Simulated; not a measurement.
# ZnInGaO4: interstitial Li

Aim: put interstitial Li into a supercell of ZnInGaO4, relax it, and see where its spin, its levels and any extra charge sit.

Program: an electronic-structure code. Level of theory: DFT PBE, scalar-relativistic, plane waves, PAW. These are calculated values, not measurements.

### Step 1. The system as given

Symmetry: R3m, No. 160, trigonal system. Conventional cell: a = 3.361 Å, b = 3.361 Å, c = 26.140 Å, α = 90.00°, β = 90.00°, γ = 120.00°. Around Zn (site symmetry 3m) lie 4 O at 2.01 to 2.02 Å. Around In (site symmetry 3m) lie 6 O at 2.22 to 2.23 Å. Ga (site symmetry 3m) has 5 O at 1.94 to 2.00 Å as nearest neighbours. O (site symmetry 3m) is surrounded by 1 Zn at 2.01 Å and 3 In at 2.22 Å. O (site symmetry 3m) is surrounded by 1 Ga at 1.98 Å and 3 In at 2.23 Å. Around O (site symmetry 3m) lie 3 Ga at 1.94 Å. O (site symmetry 3m) has 1 Ga at 2.00 Å and 3 Zn at 2.02 Å as nearest neighbours.

Coordinates:

```
Zn In Ga O
1.0
     0.00000    5.82082    0.00000
     0.00000   -1.94027    8.71340
    10.08196    0.00000    0.00000
Zn In Ga O
6 6 6 24
Direct
  0.21838 0.65515 0.33333
  0.71838 0.65515 0.16667
  0.21838 0.65515 0.66667
  0.71838 0.65515 0.50000
  0.21838 0.65515 0.00000
  0.71838 0.65515 0.83333
  0.00277 0.00830 0.33333
  0.50277 0.00830 0.16667
  0.00277 0.00830 0.66667
  0.50277 0.00830 0.50000
  0.00277 0.00830 0.00000
  0.50277 0.00830 0.83333
  0.28703 0.36110 0.16667
  0.28703 0.36110 0.50000
  0.78703 0.36110 0.33333
  0.28703 0.36110 0.83333
  0.78703 0.36110 0.66667
  0.78703 0.36110 0.00000
  0.29514 0.88543 0.33333
  0.79514 0.88543 0.16667
  0.29514 0.88543 0.66667
  0.79514 0.88543 0.50000
  0.29514 0.88543 0.00000
  0.79514 0.88543 0.83333
  0.21136 0.13407 0.16667
  0.21136 0.13407 0.50000
  0.71136 0.13407 0.33333
  0.21136 0.13407 0.83333
  0.71136 0.13407 0.66667
  0.71136 0.13407 0.00000
  0.12172 0.36515 0.33333
  0.62172 0.36515 0.16667
  0.12172 0.36515 0.66667
  0.62172 0.36515 0.50000
  0.12172 0.36515 0.00000
  0.62172 0.36515 0.83333
  0.36360 0.59080 0.16667
  0.36360 0.59080 0.50000
  0.86360 0.59080 0.33333
  0.36360 0.59080 0.83333
  0.86360 0.59080 0.66667
  0.86360 0.59080 0.00000
```

The runs take a perfect supercell of 42 atoms; the defect goes to fractional position (0.667, 0.833, 0.667).

### Step 2. The perfect supercell

Input file input.yaml:

```yaml
crystal:
  lattice:
    - [0.0, 5.820822, 1.0e-06]
    - [0.0, -1.940274, 8.713405]
    - [10.081961, 0.0, 0.0]
  atoms:
    - { symbol: Zn, position: [0.218382, 0.655146, 0.333333] }
    - { symbol: Zn, position: [0.718382, 0.655146, 0.166667] }
    - { symbol: Zn, position: [0.218382, 0.655146, 0.666667] }
    - { symbol: Zn, position: [0.718382, 0.655146, 0.5] }
    - { symbol: Zn, position: [0.218382, 0.655146, 0.0] }
    - { symbol: Zn, position: [0.718382, 0.655146, 0.833333] }
    - { symbol: In, position: [0.002768, 0.008304, 0.333333] }
    - { symbol: In, position: [0.502768, 0.008304, 0.166667] }
    - { symbol: In, position: [0.002768, 0.008304, 0.666667] }
    - { symbol: In, position: [0.502768, 0.008304, 0.5] }
    - { symbol: In, position: [0.002768, 0.008304, 0.0] }
    - { symbol: In, position: [0.502768, 0.008304, 0.833333] }
    - { symbol: Ga, position: [0.287034, 0.361102, 0.166667] }
    - { symbol: Ga, position: [0.287034, 0.361102, 0.5] }
    - { symbol: Ga, position: [0.787034, 0.361102, 0.333333] }
    - { symbol: Ga, position: [0.287034, 0.361102, 0.833333] }
    - { symbol: Ga, position: [0.787034, 0.361102, 0.666667] }
    - { symbol: Ga, position: [0.787034, 0.361102, 0.0] }
    - { symbol: O, position: [0.295143, 0.885429, 0.333333] }
    - { symbol: O, position: [0.795143, 0.885429, 0.166667] }
    - { symbol: O, position: [0.295143, 0.885429, 0.666667] }
    - { symbol: O, position: [0.795143, 0.885429, 0.5] }
    - { symbol: O, position: [0.295143, 0.885429, 0.0] }
    - { symbol: O, position: [0.795143, 0.885429, 0.833333] }
    - { symbol: O, position: [0.211358, 0.134074, 0.166667] }
    - { symbol: O, position: [0.211358, 0.134074, 0.5] }
    - { symbol: O, position: [0.711358, 0.134074, 0.333333] }
    - { symbol: O, position: [0.211358, 0.134074, 0.833333] }
    - { symbol: O, position: [0.711358, 0.134074, 0.666667] }
    - { symbol: O, position: [0.711358, 0.134074, 0.0] }
    - { symbol: O, position: [0.121717, 0.365151, 0.333333] }
    - { symbol: O, position: [0.621717, 0.365151, 0.166667] }
    - { symbol: O, position: [0.121717, 0.365151, 0.666667] }
    - { symbol: O, position: [0.621717, 0.365151, 0.5] }
    - { symbol: O, position: [0.121717, 0.365151, 0.0] }
    - { symbol: O, position: [0.621717, 0.365151, 0.833333] }
    - { symbol: O, position: [0.363599, 0.590797, 0.166667] }
    - { symbol: O, position: [0.363599, 0.590797, 0.5] }
    - { symbol: O, position: [0.863599, 0.590797, 0.333333] }
    - { symbol: O, position: [0.363599, 0.590797, 0.833333] }
    - { symbol: O, position: [0.863599, 0.590797, 0.666667] }
    - { symbol: O, position: [0.863599, 0.590797, 0.0] }
basis:
  ecutwfc: 420
  fft_grid_basis: typed
kpoints:
  mp_grid: { grid: [2, 2, 1] }
hamiltonian:
  xc: pbe
  pseudopotentials: { kind: paw }
scf:
  occupations: { method: gaussian, width: 0.05 }
output:
  forces: true
  stress: false
  eigenvalues: true
  bader: false
  write_density: true
  volumetric_format: npy
```

The run is started by

```
$ dft run input.yaml --threads 4 --pin off --max-ram 10240MiB --backend cpu --events-out ev --progress --plain --runs-dir out
```

Output, shortened:

```text
Warning: the atoms were moved onto the symmetric positions of the space group found under crystal.symmetry.tolerance 1.0e-5 (fractional; no operation is sought that the atoms, as they stand in a round, miss by more than twice it, and no atom is moved by as much as it), and the run uses [...]
Warning: RAYON_NUM_THREADS=4 ignored (pool sized by the plan → 4); use --threads N
[...]
Pseudopotentials: kind: paw
Pseudopotential: Zn, paw, valence charge 12, recommended cutoff 420 eV (normal), Zn.paw
Pseudopotential: In, paw, valence charge 13, recommended cutoff 420 eV (normal), In.paw
Pseudopotential: Ga, paw, valence charge 13, recommended cutoff 420 eV (normal), Ga.paw
Pseudopotential: O, paw, valence charge 6, recommended cutoff 420 eV (normal), O.paw
Functional definition: PBE
[...]
Crystal: 42 atoms, lattice volume = 511.349 Å³
[...]
k-points: 4
[...]
SCF iter   1: F=—  HF=-89826.205029 eV  |F-HF|=—  |Δ(HF+E_count)|=         —  Δρ=2.25e-3  dr2=4.71e-2  ethr=1.77e-3  ⟨swp⟩=5.8  Hψ=3306  notcnv=0  defer=19
[...]
SCF iter   9: F=-89826.201197 eV  HF=-89826.201197 eV  |F-HF|=2.36e-9  |Δ(HF+E_count)|=   2.58e-7  Δρ=4.18e-6  dr2=7.44e-8  ethr=2.69e-11  ⟨swp⟩=9.8  Hψ=3559  notcnv=0
[...]
SCF converged after 9 iterations
Free energy (F): -89826.201197 eV
[...]
E sigma→0 (E₀):  -89826.201197 eV
Fermi energy:    8.366845 eV
[...]
--- Forces (eV/Å), atoms counted from 1 ---
  atom   1  Zn    -0.00000000    -0.00885481     0.03521880
  atom   2  Zn    -0.00000000    -0.00885481     0.03521880
  atom   3  Zn    -0.00000000    -0.00885481     0.03521880
  atom   4  Zn    -0.00000000    -0.00885481     0.03521880
  atom   5  Zn    -0.00000000    -0.00885481     0.03521880
  atom   6  Zn    -0.00000000    -0.00885481     0.03521880
  atom   7  In     0.00000000     0.00262850     0.04990853
  atom   8  In     0.00000000     0.00262850     0.04990853
[...]
--- Band table (eV) ---
[...]
```

It took 17 s on 4 threads of Arm Neoverse N1, shared host; peak memory 2.3 GiB.

### Step 3. Relaxing the defect cell


Input file input.yaml:

```yaml
crystal:
  lattice:
    - [0.0, 5.820822, 1.0e-06]
    - [0.0, -1.940274, 8.713405]
    - [10.081961, 0.0, 0.0]
  atoms:
    - { symbol: Zn, position: [0.218382, 0.655146, 0.333333] }
    - { symbol: Zn, position: [0.718382, 0.655146, 0.166667] }
    - { symbol: Zn, position: [0.2244508672, 0.6521454999, 0.665505823] }
    - { symbol: Zn, position: [0.7238151074, 0.6572599782, 0.5018744825] }
    - { symbol: Zn, position: [0.218382, 0.655146, 0.0] }
    - { symbol: Zn, position: [0.7180377172, 0.6554817849, 0.8319861996] }
    - { symbol: In, position: [0.002768, 0.008304, 0.333333] }
    - { symbol: In, position: [0.502768, 0.008304, 0.166667] }
    - { symbol: In, position: [0.0076051487, 0.0059589939, 0.6686077458], spin: 0.5 }
    - { symbol: In, position: [0.5060734949, 0.0047635537, 0.4979270661] }
    - { symbol: In, position: [0.002768, 0.008304, 0.0] }
    - { symbol: In, position: [0.5047796102, 0.0067713372, 0.8310998889] }
    - { symbol: Ga, position: [0.287034, 0.361102, 0.166667] }
    - { symbol: Ga, position: [0.287034, 0.361102, 0.5] }
    - { symbol: Ga, position: [0.787034, 0.361102, 0.333333] }
    - { symbol: Ga, position: [0.287034, 0.361102, 0.833333] }
    - { symbol: Ga, position: [0.787034, 0.361102, 0.666667] }
    - { symbol: Ga, position: [0.787034, 0.361102, 0.0] }
    - { symbol: O, position: [0.295143, 0.885429, 0.333333] }
    - { symbol: O, position: [0.795143, 0.885429, 0.166667] }
    - { symbol: O, position: [0.3025619663, 0.8848340767, 0.6702557656], spin: 0.5 }
    - { symbol: O, position: [0.793560671, 0.8818106417, 0.4994746551], spin: 0.5 }
    - { symbol: O, position: [0.295143, 0.885429, 0.0] }
    - { symbol: O, position: [0.7939682235, 0.8839221626, 0.8338365828], spin: 0.5 }
    - { symbol: O, position: [0.211358, 0.134074, 0.166667] }
    - { symbol: O, position: [0.211358, 0.134074, 0.5] }
    - { symbol: O, position: [0.711358, 0.134074, 0.333333] }
    - { symbol: O, position: [0.211358, 0.134074, 0.833333] }
    - { symbol: O, position: [0.7114120778, 0.1386133713, 0.6656639072] }
    - { symbol: O, position: [0.711358, 0.134074, 0.0] }
    - { symbol: O, position: [0.121717, 0.365151, 0.333333] }
    - { symbol: O, position: [0.621717, 0.365151, 0.166667] }
    - { symbol: O, position: [0.121717, 0.365151, 0.666667] }
    - { symbol: O, position: [0.621717, 0.365151, 0.5] }
    - { symbol: O, position: [0.121717, 0.365151, 0.0] }
    - { symbol: O, position: [0.621717, 0.365151, 0.833333] }
    - { symbol: O, position: [0.363599, 0.590797, 0.166667] }
    - { symbol: O, position: [0.3705719621, 0.5949169522, 0.5012351639] }
    - { symbol: O, position: [0.863599, 0.590797, 0.333333] }
    - { symbol: O, position: [0.357658827, 0.5809222784, 0.8339915428] }
    - { symbol: O, position: [0.865786008, 0.5940896154, 0.66429765] }
    - { symbol: O, position: [0.863599, 0.590797, 0.0] }
    - { symbol: Li, position: [0.6683246935, 0.8343880517, 0.6681421396], spin: 0.5 }
magnetization:
  spin_polarized: true
basis:
  ecutwfc: 420
  fft_grid_basis: typed
kpoints:
  mp_grid: { grid: [2, 2, 1] }
hamiltonian:
  xc: pbe
  pseudopotentials: { kind: paw }
scf:
  occupations: { method: gaussian, width: 0.05 }
output:
  forces: true
  stress: false
  eigenvalues: false
  bader: false
  write_density: false
  volumetric_format: npy
  populations: true
relax:
  adjacent_minimum: "off"
  max_steps: 30
  f_tol: 0.05
```

The run is started by

```
$ dft run input.yaml --threads 4 --pin off --max-ram 10240MiB --backend cpu --events-out ev --progress --plain --runs-dir out
```

Output:

```text
settings of this run that can trade accuracy for cost: output.eigenvalues: false. Do not mix this run's numbers with those of runs without the same settings; the input reference describes each key
Warning: RAYON_NUM_THREADS=4 ignored (pool sized by the plan → 4); use --threads N
Engine: dft, aarch64-unknown-linux-gnu
Pseudopotentials: kind: paw
Pseudopotential: Zn, paw, valence charge 12, recommended cutoff 420 eV (normal), Zn.paw
Pseudopotential: In, paw, valence charge 13, recommended cutoff 420 eV (normal), In.paw
Pseudopotential: Ga, paw, valence charge 13, recommended cutoff 420 eV (normal), Ga.paw
Pseudopotential: O, paw, valence charge 6, recommended cutoff 420 eV (normal), O.paw
Pseudopotential: Li, paw, valence charge 3, recommended cutoff 420 eV (normal), Li.paw
Functional definition: PBE
  parameter kappa = 0.804
  parameter beta = 0.06672455060314922
  exchange = pbe_x(kappa = kappa, mu = beta*pi^2/3)
  correlation = pbe_c(beta = beta)
Crystal: 43 atoms, lattice volume = 511.349 Å³
Basis set: ecut = 420 eV, 9999 PW (Γ), exchange–correlation on 80×120×144 points (8 copies of the dense FFT grid, shifted against one another)
Bands: 232, of which v1, the nominal top of the filled ones, is band 188 counted from 1 (187 counted from 0)
Symmetry: 1 space group operations
Space group: P1 (ITA 1), of the structure as read, at distance tolerance 8.0e-5 Å
Magnetic group: BNS 1.1 (UNI 1), of the structure as read, at distance tolerance 8.0e-5 Å
k-points: 4
Non-local potential: Zn, projectors of the file, l = 0: 2, l = 1: 2, l = 2: 3, l = 3: 1
Non-local potential: In, projectors of the file, l = 0: 2, l = 1: 2, l = 2: 2, l = 3: 2
Non-local potential: Ga, projectors of the file, l = 0: 2, l = 1: 2, l = 2: 3, l = 3: 1
Non-local potential: O, projectors of the file, l = 0: 2, l = 1: 2, l = 2: 1
Non-local potential: Li, projectors of the file, l = 0: 3, l = 1: 2, l = 2: 1
PAW form: soft (Blöchl's): semilocal exchange-correlation on the pseudo side does not see the compensation charge
PAW one-centre angular grid: Zn, 590 points (default); XC on 64 Gauss nodes
PAW one-centre angular grid: In, 590 points (default); XC on 64 Gauss nodes
PAW one-centre angular grid: Ga, 590 points (default); XC on 64 Gauss nodes
PAW one-centre angular grid: O, 110 points (default); XC on 64 Gauss nodes
PAW one-centre angular grid: Li, 110 points (default); XC on 64 Gauss nodes
Initial density: superposition of atomic densities (chi_scale 0.1, normalization cell, long waves kept (reshape's long-wave potential 0.69 eV rms))
Starting moments: Σ|m| = 2.5 μB on 5 of 43 sites
Initial wavefunctions: pseudopotential atomic-orbital guess
Functional: x = pbe(κ = 0.804, μ = 0.2195149727645171), c = pbe(β = 0.06672455060314922)
SCF iter   1: F=—  HF=-90040.157268 eV  |F-HF|=—  |Δ(HF+E_count)|=         —  Δρ=5.07e-2 (↑4.67e-2 ↓5.07e-2)  dr2=3.11e1  dr2_m=1.12e0  M=0.000 μB ∫|m|=0.427 μB  β_m=0.30  ethr=3.10e-3  ⟨swp⟩=5.4  Hψ=6994  notcnv=0  defer=66
preconditioner: auto → Resta (q_TF=auto, 2.591 Å⁻¹)  ε∞=4.8  [insulator: Δε(μ)=0.564 eV  Ē_g=16.368 eV  σ=0.050 eV  W_gap=1.00  n_scr=154 (ndim 8)  ℏωp=31.7 eV  f_vac=0.002  D(μ)=0.00/eV (n_scr^D=0)  ε∞_Penn≈4.8]
spin=Collinear: Resta preconditioning applied to the charge; magnetization (m = ρ↑ − ρ↓) channel mixes plain (no charge-response kernel on spin).
SCF iter   2: F=—  HF=-90034.268545 eV  |F-HF|=—  |Δ(HF+E_count)|=    5.89e0  Δρ=3.20e-2 (↑2.97e-2 ↓3.20e-2)  dr2=1.33e1  dr2_m=5.84e-1  M=0.000 μB ∫|m|=0.334 μB  β_m=0.30  ethr=3.10e-3  ⟨swp⟩=2.0  Hψ=3007  notcnv=0  defer=305
SCF iter   3: F=—  HF=-90030.447494 eV  |F-HF|=—  |Δ(HF+E_count)|=    3.82e0  Δρ=1.14e-2 (↑1.14e-2 ↓1.08e-2)  dr2=9.61e-1  dr2_m=3.06e-1  M=0.000 μB ∫|m|=0.264 μB  β_m=0.30  ethr=3.10e-3  ⟨swp⟩=2.4  Hψ=3343  notcnv=0  defer=302
SCF iter   4: F=—  HF=-90030.180706 eV  |F-HF|=—  |Δ(HF+E_count)|=   2.67e-1  Δρ=6.79e-3 (↑6.79e-3 ↓6.64e-3)  dr2=1.86e-1  dr2_m=1.62e-1  M=0.000 μB ∫|m|=0.207 μB  β_m=0.30  ethr=2.56e-4  ⟨swp⟩=2.2  Hψ=3491  notcnv=0  defer=298
[... 104 lines left out ...]
    - { symbol: In, position: [0.5053413606676439, 0.01837029733584499, 0.8365238924316828] }
    - { symbol: Ga, position: [0.2928928645876839, 0.36034176069631735, 0.16672323248302254] }
    - { symbol: Ga, position: [0.2887152590990845, 0.3657471832968051, 0.5001371620534929] }
    - { symbol: Ga, position: [0.7941782169402986, 0.35970635809395063, 0.3311879919537879] }
    - { symbol: Ga, position: [0.2885956441105704, 0.3656947689277691, 0.8332067868390649] }
    - { symbol: Ga, position: [0.7817565188899578, 0.36138298523441087, 0.6666850903704257] }
    - { symbol: Ga, position: [0.7942121220520698, 0.35964069737403, 0.0021297485748315095] }
    - { symbol: O, position: [0.2961814143578323, 0.8874102329839403, 0.33464283384149607] }
    - { symbol: O, position: [0.7952081329810161, 0.8853687326407232, 0.16665879163947653] }
    - { symbol: O, position: [0.3123035941975561, 0.8813945173592042, 0.6667692658636236] }
    - { symbol: O, position: [0.7879109477312467, 0.8802799875465394, 0.508766662414695] }
    - { symbol: O, position: [0.29611933857622225, 0.8872389561376571, -0.0012115751440248835] }
    - { symbol: O, position: [0.7879658723119698, 0.8801732938078483, 0.8245893988608421] }
    - { symbol: O, position: [0.21246190200388207, 0.13365302641343288, 0.166668937668618] }
    - { symbol: O, position: [0.21108705650447868, 0.13677157402761703, 0.5011203662510765] }
    - { symbol: O, position: [0.7181097381482682, 0.13347993026510996, 0.33323703959215245] }
    - { symbol: O, position: [0.21102925394037622, 0.1368274865534619, 0.8322644107459135] }
    - { symbol: O, position: [0.7131494076546588, 0.13716625294075424, 0.6666962336911877] }
    - { symbol: O, position: [0.7181162416047921, 0.13339345518027168, 6.641832199490177e-5] }
    - { symbol: O, position: [0.12833117305723957, 0.3658924792329014, 0.33359669361756017] }
    - { symbol: O, position: [0.6257686924107952, 0.36066719130851976, 0.1665905324451342] }
    - { symbol: O, position: [0.1196491860103416, 0.37217962957805384, 0.6666376955536433] }
    - { symbol: O, position: [0.6233933097627815, 0.36648159888432186, 0.49693067100962096] }
    - { symbol: O, position: [0.1286132327254963, 0.3659760445397363, -0.0002075075116983493] }
    - { symbol: O, position: [0.6230837235459596, 0.36661217765408727, 0.8365096848848369] }
    - { symbol: O, position: [0.37140766430338357, 0.5906878876354965, 0.16672591283828528] }
    - { symbol: O, position: [0.36756921271540577, 0.5964904987939678, 0.5035073185270714] }
    - { symbol: O, position: [0.8748756873454201, 0.5893262477887393, 0.32804416166689293] }
    - { symbol: O, position: [0.3672742189298499, 0.5963416285870331, 0.8297821413041839] }
    - { symbol: O, position: [0.8425130862095104, 0.5935011710790233, 0.6666478881232342] }
    - { symbol: O, position: [0.8750388595515157, 0.5892647154838182, 0.00532474920995378] }
    - { symbol: Li, position: [0.5980063187401794, 0.7905215091196222, 0.6666902227234149] }
--- Löwdin populations: 43 sites ---
  site symbol       q [e]    m [muB]
     0     Zn     10.5425     0.0000
     1     Zn     10.5412     0.0000
     2     Zn     10.5437    -0.0000
     3     Zn     10.5421    -0.0000
     4     Zn     10.5423     0.0000
     5     Zn     10.5422    -0.0000
     6     In     11.8942     0.0000
     7     In     11.8908     0.0000
     8     In     11.9141     0.0000
     9     In     11.9066     0.0000
    10     In     11.8942     0.0000
    11     In     11.9067     0.0000
    12     Ga     12.0625     0.0000
    13     Ga     12.0734     0.0000
    14     Ga     12.0636    -0.0000
    15     Ga     12.0732    -0.0000
    16     Ga     12.0748    -0.0000
    17     Ga     12.0637    -0.0000
    18      O      6.8493    -0.0000
    19      O      6.8506     0.0000
    20      O      6.8922    -0.0000
    21      O      6.8913    -0.0000
    22      O      6.8492    -0.0000
    23      O      6.8912    -0.0000
    24      O      6.7093    -0.0000
    25      O      6.7050    -0.0000
    26      O      6.7053     0.0000
    27      O      6.7049    -0.0000
    28      O      6.7058    -0.0000
    29      O      6.7052     0.0000
    30      O      6.6784    -0.0000
    31      O      6.6779     0.0000
    32      O      6.6881     0.0000
    33      O      6.6871     0.0000
    34      O      6.6785     0.0000
    35      O      6.6873     0.0000
    36      O      7.0510    -0.0000
    37      O      7.0454     0.0000
    38      O      7.0528     0.0000
    39      O      7.0453     0.0000
    40      O      7.0499     0.0000
    41      O      7.0528     0.0000
    42     Li      2.3072    -0.0000
  spilling = 0.004713 (of n_electrons = 375.000000)
settings of this run that can trade accuracy for cost: output.eigenvalues: false. Do not mix this run's numbers with those of runs without the same settings; the input reference describes each key
```

Wall time 3.4 min (4 threads of Arm Neoverse N1, shared host); peak memory 2.6 GiB.

| step | energy from step 1 (eV) | largest force component (eV/Å) |
| --- | --- | --- |
| 1 | 0.000 | 2.794 |
| 2 | -1.016 | 1.054 |
| 3 | -1.324 | 0.445 |
| 4 | -1.388 | 0.183 |
| 5 | -1.406 | 0.073 |
| 6 | -1.409 | 0.031 |

(Continued in part 2 of 4.)
